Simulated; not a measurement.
**BeH₂+ (doublet): correlated methods under varied settings at distance Be1–H2 = 1.907 Å**

Aim: run BeH₂+ (doublet) at one geometry under a spread of methods and options, and see what each costs and gives.

Program: an electronic-structure code, Gaussian basis. Level of theory: the settings change from run to run. These are calculated values, not measurements.

42 further runs of the same task are left out: 39 that didn't finish, 3 set aside as unsound or not needed. Runs told in other sessions of the task aren't counted.

**1. The geometry**

The geometry derives from a PBE0/def2-TZVP stationary point (not a proven minimum). One bond is set to the value named and the two fragments are kept rigid.

3 atoms, charge 1, spin multiplicity 2.

Atoms are counted from 1 here; the program's logs count them from 0.

Bond lengths: Be1–H3 1.411 Å.

**2. BCCD on UHF/aug-cc-pVDZ**

File in.yaml:

```yaml
crystal:
  periodic: [false, false, false]
  atoms:
    - {symbol: Be, position_ang: [0.000000, -0.230089, 0.029518]}
    - {symbol: H, position_ang: [0.000000, 1.216654, -1.212893]}
    - {symbol: H, position_ang: [0.000000, 0.840614, 0.948963]}
basis:
  gaussian: {orbitals: aug-cc-pVDZ}
total_charge: 1
magnetization: {spin_polarized: true, initial_magnetization: 1}
hamiltonian: {pseudopotentials: {relativity: scalar}}
correlation: {method: bccd, electrons: outside_noble_gas}
scf: {omitted_lower_state_checks: [cluster_reference]}
output: {forces: true}
```

Run with:

```
$ dft run in.yaml --threads 1 --pin off --events-out ev --progress --plain --max-ram 2393MiB
```

Log, shortened:

```text
Functional definition: HF
  name "HF"
  cite "Fock, Z. Phys. 61, 126 (1930) doi:10.1007/BF01340294"
  parent pbe
[...]
376 factors; integrals over basis functions are off by at most 7.7e-4 eV
[...]
mean field -417.94024549 eV, -15.3590207318 hartree, gradient 1.9e-6 eV, S^2 0.780033; 0 other end points of the search recorded, 0 dependent functions left out
1 core orbitals not correlated: weight in the atoms' cores, before any rotation towards them, 1.000 or more for the frozen orbitals, at most 0.000 for the correlated occupied ones
reference -417.94024549 eV, -15.3590207318 hartree; 2, 1 occupied and 38, 39 virtual orbitals, 376 factors
second order -0.77699960 eV of doubles, -0.00000000 eV of singles
cycle   1  -0.98151214 eV  change   -2.0e-1 eV  update   4.2e-2
[...]
cycle  15  -1.11914803 eV  change    8.0e-7 eV  update   9.9e-7
[...]
Total energy: -419.05939353 eV, -15.4001486635 hartree
Relativity: scalar
Atom 0 at     0.000000    -0.230089     0.029518 Å, force     0.000000     1.503858    -0.116710 eV/Å
Atom 1 at     0.000000     1.216654    -1.212893 Å, force    -0.000000    -0.757831     0.347428 eV/Å
Atom 2 at     0.000000     0.840614     0.948963 Å, force    -0.000000    -0.746027    -0.230718 eV/Å
Dipole moment:    -0.000000    -0.600796    -0.276433 e Å
Checks for a lower state left out: cluster_reference
```

Run time: 1.5 s. Hardware: 1 thread of Arm Neoverse V1, shared host.

From the report: ⟨S²⟩ of the determinant 0.780 (pure doublet: 0.75); correlation -1.1191 eV; largest double amplitude 0.05.

**3. HF (ROHF)/x2c-TZVPPall**

File in.yaml:

```yaml
crystal:
  periodic: [false, false, false]
  atoms:
    - {symbol: Be, position_ang: [0.000000, -0.230089, 0.029518]}
    - {symbol: H, position_ang: [0.000000, 1.216654, -1.212893]}
    - {symbol: H, position_ang: [0.000000, 0.840614, 0.948963]}
basis:
  gaussian: {orbitals: x2c-TZVPPall}
total_charge: 1
magnetization: {spin_polarized: false, initial_magnetization: 1}
hamiltonian: {xc: hf}
scf: {lower_state_search: off}
output: {orbitals: {seedname: orbitals}}
```

Launched as before.

Log:

```text
Functional definition: HF
  name "HF"
  cite "Fock, Z. Phys. 61, 126 (1930) doi:10.1007/BF01340294"
  parent pbe
  exchange = exact_x
  correlation = 0
these checks for a lower state are left out or cut short: stability, starts, cluster_reference, orbital_swaps, neighbouring_geometries, increment
278 factors; their error is unknown
mean field evaluation 1: about -417.2914 eV, gradient 7.1e0 eV
mean field evaluation 2: about -417.7067 eV, gradient 2.6e0 eV
mean field evaluation 4: about -417.9042 eV, gradient 3.4e-1 eV
mean field evaluation 8: about -417.9062 eV, gradient 1.1e-6 eV
mean field -417.90617792 eV, -15.3577687717 hartree, gradient 1.0e-6 eV, S^2 0.750000; 0 other end points of the search recorded, 0 dependent functions left out
reference -417.90617792 eV, -15.3577687717 hartree; 3, 2 occupied and 44, 45 virtual orbitals, 278 factors
Total energy: -417.90617792 eV, -15.3577687717 hartree
Relativity: scalar
Checks for a lower state left out: stability, starts, cluster_reference, orbital_swaps, neighbouring_geometries, increment
```

It took 0.09 s on 1 thread of Arm Neoverse V1, shared host.

**4. CCSDT on ROHF/def2-SVPD**

File in.yaml:

```yaml
crystal:
  periodic: [false, false, false]
  atoms:
    - {symbol: Be, position_ang: [0.000000, -0.230089, 0.029518]}
    - {symbol: H, position_ang: [0.000000, 1.216654, -1.212893]}
    - {symbol: H, position_ang: [0.000000, 0.840614, 0.948963]}
basis:
  gaussian: {orbitals: def2-SVPD}
total_charge: 1
magnetization: {spin_polarized: false, initial_magnetization: 1}
correlation: {method: ccsdt, electrons: outside_noble_gas}
scf: {lower_state_search: full}
output: {forces: true}
```

Same command.

Log, shortened:

```text
Functional definition: HF
  name "HF"
  cite "Fock, Z. Phys. 61, 126 (1930) doi:10.1007/BF01340294"
  parent pbe
[...]
539 factors; integrals over basis functions are off by at most 2.3e-7 eV
[...]
mean field -417.37517664 eV, -15.3382548344 hartree, gradient 1.9e-6 eV, S^2 0.750000; 2 other end points of the search recorded, 0 dependent functions left out
1 core orbitals not correlated: weight in the atoms' cores, before any rotation towards them, 1.000 or more for the frozen orbitals, at most 0.000 for the correlated occupied ones
reference -417.37517664 eV, -15.3382548344 hartree; 2, 1 occupied and 25, 26 virtual orbitals, 539 factors
second order -0.71358981 eV of doubles, -0.03111835 eV of singles
cycle   1  -0.93212485 eV  change   -1.9e-1 eV  update   4.6e-2
[...]
cycle  17  -1.09767690 eV  change    2.0e-7 eV  update   1.9e-7
[...]
Total energy: -418.47285354 eV, -15.3785937164 hartree
Atom 0 at     0.000000    -0.230089     0.029518 Å, force    -0.000000     1.500067     0.022940 eV/Å
Atom 1 at     0.000000     1.216654    -1.212893 Å, force    -0.000000    -0.680911     0.312104 eV/Å
Atom 2 at     0.000000     0.840614     0.948963 Å, force    -0.000000    -0.819156    -0.335044 eV/Å
Dipole moment:    -0.000000    -0.626137    -0.281681 e Å
```

Wall time 3.2 s (1 thread of Arm Neoverse V1, shared host).

From the report: correlation -1.0977 eV; T1 0.059; largest double amplitude 0.05.

**5. FCI/6-31++G****

File in.yaml:

```yaml
crystal:
  periodic: [false, false, false]
  atoms:
    - {symbol: Be, position_ang: [0.000000, -0.230089, 0.029518]}
    - {symbol: H, position_ang: [0.000000, 1.216654, -1.212893]}
    - {symbol: H, position_ang: [0.000000, 0.840614, 0.948963]}
basis:
  gaussian: {orbitals: "6-31++G**"}
total_charge: 1
magnetization: {spin_polarized: false, initial_magnetization: 1}
correlation: {method: fci, electrons: outside_noble_gas}
```

The command is unchanged.

Log:

```text
Functional definition: HF
  name "HF"
  cite "Fock, Z. Phys. 61, 126 (1930) doi:10.1007/BF01340294"
  parent pbe
  exchange = exact_x
  correlation = 0
509 factors; integrals over basis functions are off by at most 2.3e-7 eV
mean field evaluation 1: about -417.1227 eV, gradient 6.0e0 eV
mean field evaluation 2: about -417.1235 eV, gradient 6.0e0 eV
mean field evaluation 4: about -417.6655 eV, gradient 1.2e0 eV
mean field evaluation 8: about -417.7031 eV, gradient 1.9e-4 eV
mean field evaluation 16: about -417.7031 eV, gradient 1.1e-6 eV
mean field -417.70309984 eV, -15.3503057898 hartree, gradient 1.1e-6 eV, S^2 0.750000; 1 other end points of the search recorded, 0 dependent functions left out
1 core orbitals not correlated: weight in the atoms' cores, before any rotation towards them, 1.000 or more for the frozen orbitals, at most 0.000 for the correlated occupied ones
reference -417.70309984 eV, -15.3503057898 hartree; 2, 1 occupied and 28, 29 virtual orbitals, 509 factors
state -418.82514913 eV, -15.3915403407 hartree
Total energy: -418.82514913 eV, -15.3915403407 hartree
```

Run time: 0.39 s. Hardware: 1 thread of Arm Neoverse V1, shared host.

From the report: 7,429 determinants, symmetry A'.

**6. MP2 on UHF/x2c-TZVPPall**

File in.yaml:

```yaml
crystal:
  periodic: [false, false, false]
  atoms:
    - {symbol: Be, position_ang: [0.000000, -0.230089, 0.029518]}
    - {symbol: H, position_ang: [0.000000, 1.216654, -1.212893]}
    - {symbol: H, position_ang: [0.000000, 0.840614, 0.948963]}
basis:
  gaussian: {orbitals: x2c-TZVPPall}
total_charge: 1
magnetization: {spin_polarized: true, initial_magnetization: 1}
correlation: {method: mp2, electrons: outside_noble_gas}
output: {forces: true}
```

Launched as before.

Log, shortened:

```text
Functional definition: HF
  name "HF"
  cite "Fock, Z. Phys. 61, 126 (1930) doi:10.1007/BF01340294"
  parent pbe
[...]
292 factors; integrals over basis functions are off by at most 1.6e-3 eV
[...]
mean field -417.98990518 eV, -15.3608456916 hartree, gradient 3.0e-6 eV, S^2 0.779443; 0 other end points of the search recorded, 0 dependent functions left out
1 core orbitals not correlated: weight in the atoms' cores, before any rotation towards them, 1.000 or more for the frozen orbitals, at most 0.000 for the correlated occupied ones
reference -417.98990518 eV, -15.3608456916 hartree; 2, 1 occupied and 44, 45 virtual orbitals, 292 factors
second order -0.83839027 eV of doubles, -0.00000000 eV of singles
[...]
Total energy: -418.82829544 eV, -15.3916559655 hartree
Relativity: scalar
Atom 0 at     0.000000    -0.230089     0.029518 Å, force     0.000000     1.736902     0.242932 eV/Å
Atom 1 at     0.000000     1.216654    -1.212893 Å, force    -0.000000    -0.661987     0.250618 eV/Å
Atom 2 at     0.000000     0.840614     0.948963 Å, force    -0.000000    -1.074915    -0.493549 eV/Å
Dipole moment:    -0.000000    -0.622910    -0.335074 e Å
```

It took 0.24 s on 1 thread of Arm Neoverse V1, shared host.

From the report: ⟨S²⟩ of the determinant 0.779 (pure doublet: 0.75).

**7. CCSDT on ROHF/def2-SVPD**

File in.yaml:

```yaml
crystal:
  periodic: [false, false, false]
  atoms:
    - {symbol: Be, position_ang: [0.000000, -0.230089, 0.029518]}
    - {symbol: H, position_ang: [0.000000, 1.216654, -1.212893]}
    - {symbol: H, position_ang: [0.000000, 0.840614, 0.948963]}
basis:
  gaussian: {orbitals: def2-SVPD, fitting: {mean_field: def2-universal-jkfit}}
total_charge: 1
magnetization: {spin_polarized: false, initial_magnetization: 1}
correlation: {method: ccsdt, electrons: all}
```

Launched as before.

Log, shortened:

```text
Functional definition: HF
  name "HF"
  cite "Fock, Z. Phys. 61, 126 (1930) doi:10.1007/BF01340294"
  parent pbe
[...]
87 factors; integrals over basis functions are off by at most 5.2e-1 eV
[...]
mean field -417.37562885 eV, -15.3382714528 hartree, gradient 1.2e-6 eV, S^2 0.750000; 1 other end points of the search recorded, 0 dependent functions left out
reference -417.37562885 eV, -15.3382714528 hartree; 3, 2 occupied and 25, 26 virtual orbitals, 87 factors
second order -0.73489896 eV of doubles, -0.03112578 eV of singles
cycle   1  -0.95505014 eV  change   -1.9e-1 eV  update   4.6e-2
[...]
cycle  16  -1.12272616 eV  change    3.4e-7 eV  update   4.8e-7
Total energy: -418.49835501 eV, -15.3795308782 hartree
```

Run time: 0.87 s. Hardware: 1 thread of Arm Neoverse V1, shared host.

From the report: correlation -1.1227 eV; T1 0.046; largest double amplitude 0.05.

**8. CISDT/def2-mTZVP**

File in.yaml:

```yaml
crystal:
  periodic: [false, false, false]
  atoms:
    - {symbol: Be, position_ang: [0.000000, -0.230089, 0.029518]}
    - {symbol: H, position_ang: [0.000000, 1.216654, -1.212893]}
    - {symbol: H, position_ang: [0.000000, 0.840614, 0.948963]}
basis:
  gaussian: {orbitals: def2-mTZVP, point_charges: [{charge: -0.50, position_ang: [3.438, 0.067, -0.738]}]}
total_charge: 1
magnetization: {spin_polarized: false, initial_magnetization: 1}
correlation: {active_space: {ras: {orbitals: [1, 1, 14], electrons: 3, max_holes: 3, max_particles: 3}, fixed_orbitals: true}}
```

Same command.

Log:

```text
Functional definition: HF
  name "HF"
  cite "Fock, Z. Phys. 61, 126 (1930) doi:10.1007/BF01340294"
  parent pbe
  exchange = exact_x
  correlation = 0
220 factors; integrals over basis functions are off by at most 2.6e-4 eV
mean field evaluation 1: about -419.0628 eV, gradient 5.6e0 eV
mean field evaluation 2: about -419.0635 eV, gradient 5.6e0 eV
mean field evaluation 4: about -419.6439 eV, gradient 1.1e0 eV
mean field evaluation 8: about -419.6754 eV, gradient 4.6e-4 eV
mean field -419.67544571 eV, -15.4227881638 hartree, gradient 1.0e-6 eV, S^2 0.750000; 1 other end points of the search recorded, 0 dependent functions left out
reference -419.67544571 eV, -15.4227881638 hartree; 3, 2 occupied and 14, 15 virtual orbitals, 220 factors
state -420.50063002 eV, -15.4531131275 hartree
Total energy: -420.50063002 eV, -15.4531131275 hartree
```

Wall time 0.18 s (1 thread of Arm Neoverse V1, shared host).

From the report: 1,920 determinants.

**9. CCSDT/pcseg-2**

File in.yaml:

```yaml
crystal:
  periodic: [false, false, false]
  atoms:
    - {symbol: Be, position_ang: [0.000000, -0.230089, 0.029518]}
    - {symbol: H, position_ang: [0.000000, 1.216654, -1.212893]}
    - {symbol: H, position_ang: [0.000000, 0.840614, 0.948963]}
basis:
  gaussian: {orbitals: pcseg-2}
total_charge: 1
magnetization: {spin_polarized: false, initial_magnetization: 1}
hamiltonian: {xc: {name: r2SCAN}}
correlation: {method: ccsdt, electrons: all}
scf: {lower_state_search: full}
```

Launched as before.

Log, shortened:

```text
Functional definition: r2SCAN
  name "r2SCAN"
  cite "Furness, Kaplan, Ning, Perdew & Sun, J. Phys. Chem. Lett. 11, 8208 (2020) doi:10.1021/acs.jpclett.0c02405"
  cite "Furness, Kaplan, Ning, Perdew & Sun, J. Phys. Chem. Lett. 11, 9248 (2020) doi:10.1021/acs.jpclett.0c03077"
  parent r2scan
[...]
596 factors; integrals over basis functions are off by at most 2.3e-7 eV
[...]
mean field -420.57937181 eV, -15.4560068352 hartree, gradient 3.4e-6 eV, S^2 0.750000; 1 other end points of the search recorded, 0 dependent functions left out
reference -417.63047351 eV, -15.3476368215 hartree; 3, 2 occupied and 40, 41 virtual orbitals, 596 factors
second order -1.01500113 eV of doubles, -0.14407755 eV of singles
cycle   1  -1.34611043 eV  change   -1.8e-1 eV  update   4.2e-2
[...]
cycle  16  -1.47710667 eV  change   -3.1e-7 eV  update   4.7e-7
Total energy: -419.10758018 eV, -15.4019194903 hartree
```

It took 5.5 s on 1 thread of Arm Neoverse V1, shared host.

From the report: correlation -1.4771 eV; T1 0.029; largest double amplitude 0.06. The orbitals are Kohn-Sham ones, so correlation energy and T1 don't compare with those on Hartree-Fock orbitals.

**10. CASSCF(1,6)/def2-SVPD**

File in.yaml:

```yaml
crystal:
  periodic: [false, false, false]
  atoms:
    - {symbol: Be, position_ang: [0.000000, -0.230089, 0.029518]}
    - {symbol: H, position_ang: [0.000000, 1.216654, -1.212893]}
    - {symbol: H, position_ang: [0.000000, 0.840614, 0.948963]}
basis:
  gaussian: {orbitals: def2-SVPD, fitting: {mean_field: def2-universal-jkfit}}
total_charge: 1
magnetization: {spin_polarized: false, initial_magnetization: 1}
correlation: {active_space: {window: {electrons: 1, orbitals: 6}}}
output: {forces: true}
```

Launched as before.

Log, shortened:

```text
Functional definition: HF
  name "HF"
  cite "Fock, Z. Phys. 61, 126 (1930) doi:10.1007/BF01340294"
  parent pbe
[...]
87 factors; integrals over basis functions are off by at most 5.2e-1 eV
[...]
mean field -417.37562883 eV, -15.3382714522 hartree, gradient 1.2e-6 eV, S^2 0.750000; 1 other end points of the search recorded, 0 dependent functions left out
reference -417.37562883 eV, -15.3382714522 hartree; 3, 2 occupied and 25, 26 virtual orbitals, 87 factors
state -417.37562883 eV, -15.3382714522 hartree
[...]
Total energy: -417.37562883 eV, -15.3382714522 hartree
Atom 0 at     0.000000    -0.230089     0.029518 Å, force     0.000000     1.681597     0.682187 eV/Å
Atom 1 at     0.000000     1.216654    -1.212893 Å, force    -0.000000    -0.351550    -0.148164 eV/Å
Atom 2 at     0.000000     0.840614     0.948963 Å, force     0.000000    -1.330047    -0.534023 eV/Å
Dipole moment:     0.000000    -0.647621    -0.407126 e Å
```

It took 0.12 s on 1 thread of Arm Neoverse V1, shared host.

From the report: 6 determinants; active occupations 1.00, 0.00, 0.00, 0.00, 0.00, 0.00. 

**11. All runs side by side**

```csv
level,correlated,functions,energy (eV),time
BCCD on UHF/aug-cc-pVDZ (relativity set),outside noble gas,41,-419.0594,1.5 s
HF (ROHF)/x2c-TZVPPall,,47,-417.9062,0.09 s
CCSDT on ROHF/def2-SVPD,outside noble gas,28,-418.4729,3.2 s
FCI/6-31++G**,outside noble gas,31,-418.8251,0.39 s
MP2 on UHF/x2c-TZVPPall,outside noble gas,47,-418.8283,0.24 s
CCSDT on ROHF/def2-SVPD,all,28,-418.4984,0.87 s
CISDT/def2-mTZVP (beside a point charge),outside noble gas,17,-420.5006,0.18 s
CCSDT/pcseg-2 (on r2SCAN orbitals),all,43,-419.1076,5.5 s
"CASSCF(1,6)/def2-SVPD",,28,-417.3756,0.12 s
```

**12. Outcome**

```
quantity                                      value
    runs                                          9
quickest             HF (ROHF)/x2c-TZVPPall, 0.09 s
 slowest  CCSDT/pcseg-2 (on r2SCAN orbitals), 5.5 s
```

In words: Total energies in different bases, with other cores or another treatment of relativity can't be set against each other. CCSDT/pcseg-2 (on r2SCAN orbitals) took 61 times as long as HF (ROHF)/x2c-TZVPPall; the jobs differ in more than the method.
